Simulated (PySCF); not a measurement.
**[SnH5]− (SMILES [H][Sn-]([H])([H])([H])[H]) at B3LYP/STO-3G**

Aim: the vertical singlet–triplet gap of [SnH5]− at B3LYP/STO-3G, from 2 runs. Input form: a Python script.

The calculation is run with PySCF 2.14.0.

### Step 1. Starting point

[SnH5]−: 6 atoms, total charge -1, spin state singlet. As SMILES, `[H][Sn-]([H])([H])([H])[H]`. The shape comes from GFN2-xTB, which is rough for such elements, and wasn't checked as a minimum.

Bond lengths: Sn1–H2 1.885 Å, Sn1–H3 1.889 Å, Sn1–H4 1.782 Å, Sn1–H5 1.783 Å, Sn1–H6 1.782 Å. Angles: H2–Sn1–H3 179.8°, H2–Sn1–H4 90.0°, H2–Sn1–H5 89.9°, H2–Sn1–H6 90.0°, H3–Sn1–H4 90.0°, H3–Sn1–H5 89.9°, H3–Sn1–H6 90.2°, H4–Sn1–H5 120.0°, H4–Sn1–H6 120.0°, H5–Sn1–H6 119.9°.

### Step 2. The energy at B3LYP/STO-3G

The input, calc.py:

```python
from pyscf import gto, dft

mol = gto.M(
    atom='''
Sn       0.000450      -0.001410       0.000420
H       -0.020070      -0.006290       1.885790
H        0.020250       0.010720      -1.888030
H        1.782780       0.010780       0.018860
H       -0.902470       1.535970      -0.003420
H       -0.880950      -1.549760      -0.013620
''',
    basis='sto-3g',
    charge=-1,
    max_memory=1860,
    verbose=3,
)

calc0 = dft.RKS(mol, xc='b3lyp')
calc0.conv_tol = 1e-10
calc0.grids.level = 5
calc0.kernel()
if not calc0.converged:
    calc0 = calc0.newton().run(calc0.mo_coeff, calc0.mo_occ)

e_final = calc0.e_tot
print('E = %.10f Eh' % e_final)
```

The run is started by

```sh
$ OMP_NUM_THREADS=1 python calc.py
```

The log of the run:

```text
converged SCF energy = -5968.11670237525
E = -5968.1167023753 Eh
```

Wall time 3.9 s (1 thread of Intel Xeon Platinum 8375C at 2.90GHz (Ice Lake), shared host); peak memory 0.25 GiB.

### Step 3. The triplet

The input, input.py:

```python
from pyscf import gto, dft

mol = gto.M(
    atom='''
Sn     0.000850    -0.002665     0.000794
H     -0.037927    -0.011886     3.563627
H      0.038267     0.020258    -3.567860
H      3.368966     0.020371     0.035640
H     -1.705421     2.902563    -0.006463
H     -1.664754    -2.928622    -0.025738
''',
    charge=-1,
    unit='bohr',
    spin=2,
    verbose=4,
    basis='sto-3g',
    max_memory=1860,
)

mf = dft.UKS(mol)
mf.xc = 'b3lyp'
mf.grids.level = 5
mf.conv_tol = 1e-10
mf.kernel()
if not mf.converged:
    mf = mf.newton().run(mf.mo_coeff, mf.mo_occ)

e_final = mf.e_tot
print('E = %.10f Eh' % e_final)
```

The run is started by

```sh
$ OMP_NUM_THREADS=1 python input.py
```

The log of the run:

```text
PySCF version 2.14.0

[INPUT] num. atoms = 6
[INPUT] num. electrons = 56
[INPUT] charge = -1
[INPUT] spin (= nelec alpha-beta = 2S) = 2
[INPUT] symmetry False subgroup None
[INPUT] Mole.unit = bohr
[INPUT] Symbol           X                Y                Z      unit          X                Y                Z       unit  Magmom
[INPUT]  1 Sn     0.000449800629  -0.001410257267   0.000420166705 AA    0.000850000000  -0.002665000000   0.000794000000 Bohr   0.0
[INPUT]  2 H     -0.020070104079  -0.006289800329   1.885790196619 AA   -0.037927000000  -0.011886000000   3.563627000000 Bohr   0.0
[INPUT]  3 H      0.020250024330   0.010720071939  -1.888030203753 AA    0.038267000000   0.020258000000  -3.567860000000 Bohr   0.0
[INPUT]  4 H      1.782780031564   0.010779868964   0.018859875797 AA    3.368966000000   0.020371000000   0.035640000000 Bohr   0.0
[INPUT]  5 H     -0.902469928224   1.535970192860  -0.003420072314 AA   -1.705421000000   2.902563000000  -0.006463000000 Bohr   0.0
[INPUT]  6 H     -0.880949878588  -1.549760021799  -0.013619963055 AA   -1.664754000000  -2.928622000000  -0.025738000000 Bohr   0.0

nuclear repulsion = 74.454834863851
number of shells = 16
number of NR pGTOs = 96
number of NR cGTOs = 32
basis = sto-3g
ecp = {}

******** <class 'pyscf.dft.uks.UKS'> ********
method = UKS
initial guess = minao
damping factor = 0
level_shift factor = 0
DIIS = <class 'pyscf.scf.diis.CDIIS'>
diis_start_cycle = 1
diis_space = 8
diis_damp = 0
SCF conv_tol = 1e-10
SCF conv_tol_grad = None
SCF max_cycles = 50
direct_scf = True
direct_scf_tol = 1e-13
number electrons alpha = 29  beta = 27
XC library pyscf.dft.libxc version 7.0.0
    S. Lehtola, C. Steigemann, M. J.T. Oliveira, and M. A.L. Marques.,  SoftwareX 7, 1–5 (2018)
XC functionals = b3lyp
    P. J. Stephens, F. J. Devlin, C. F. Chabalowski, and M. J. Frisch.,  J. Phys. Chem. 98, 11623 (1994)
radial grids:
    Treutler-Ahlrichs [JCP 102, 346 (1995); DOI:10.1063/1.469408] (M4) radial grids

becke partition: Becke, JCP 88, 2547 (1988); DOI:10.1063/1.454033
pruning grids: <function nwchem_prune>
grids dens level: 5
symmetrized grids: False
atomic radii adjust function: <function treutler_atomic_radii_adjust>
small_rho_cutoff = 0
Set gradient conv threshold to 1e-05
tot grids = 164704
init E= -5951.50237533747
[... the frontier-level lines of each cycle are left out ...]


cycle= 1 E= -5967.76133444652  delta_E= -16.3  |g|= 0.274  |ddm|= 2.73


cycle= 2 E= -5967.8177898942  delta_E= -0.0565  |g|= 0.133  |ddm|= 0.851


cycle= 3 E= -5967.83630452173  delta_E= -0.0185  |g|= 0.0122  |ddm|= 0.312


cycle= 4 E= -5967.83636023374  delta_E= -5.57e-05  |g|= 0.0112  |ddm|= 0.134


cycle= 5 E= -5967.83656062032  delta_E= -0.0002  |g|= 0.00193  |ddm|= 0.088


cycle= 6 E= -5967.83656786533  delta_E= -7.25e-06  |g|= 0.000438  |ddm|= 0.0147


cycle= 7 E= -5967.836568068  delta_E= -2.03e-07  |g|= 0.000351  |ddm|= 0.00467


cycle= 8 E= -5967.83656826932  delta_E= -2.01e-07  |g|= 9.57e-05  |ddm|= 0.00152


cycle= 9 E= -5967.83656831476  delta_E= -4.54e-08  |g|= 5.35e-05  |ddm|= 0.0016


cycle= 10 E= -5967.83656833284  delta_E= -1.81e-08  |g|= 1.14e-05  |ddm|= 0.00143


cycle= 11 E= -5967.83656833328  delta_E= -4.4e-10  |g|= 1.11e-05  |ddm|= 0.000262


cycle= 12 E= -5967.83656833351  delta_E= -2.27e-10  |g|= 9.39e-07  |ddm|= 0.00011


cycle= 13 E= -5967.83656833351  delta_E= -1.82e-12  |g|= 4.9e-07  |ddm|= 9.13e-06


Extra cycle  E= -5967.83656833353  delta_E= -1.82e-11  |g|= 3.75e-07  |ddm|= 8.36e-06
converged SCF energy = -5967.83656833353  <S^2> = 2.0273526  2S+1 = 3.01818
E = -5967.8365683335 Eh
```

Run time: 9.9 s. Hardware: 1 thread of Intel Xeon Platinum 8375C at 2.90GHz (Ice Lake), shared host; peak memory 0.26 GiB.

### Step 4. What came out

Level: B3LYP/STO-3G.

```
                                                      quantity           value
                                         singlet: total energy  -5968.11670 Eh
                                          singlet: HOMO energy         4.59 eV
                                          singlet: LUMO energy        14.39 eV
singlet: HOMO–LUMO gap (to an unbound level, set by the basis)         9.80 eV
                                         triplet: total energy  -5967.83657 Eh
                   triplet: HOMO energy (highest over α and β)        12.26 eV
                                                 triplet: ⟨S²⟩           2.027
              vertical energy of the triplet above the singlet        7.623 eV
```

At this shape the triplet lies 7.62 eV (176 kcal/mol) above the singlet. For an anion a state so high probably lies above electron detachment. In a minimal basis such a difference can be off by several eV, whatever the method. The HOMO (singlet) lies at positive energy, 4.59 eV; only total energies tell whether the electron is bound. Mulliken charges (triplet) run from -0.26 on H6 to +0.19 on Sn1; they depend strongly on the basis. The HOMO (triplet) lies at positive energy, 12.26 eV; only total energies tell whether the electron is bound.
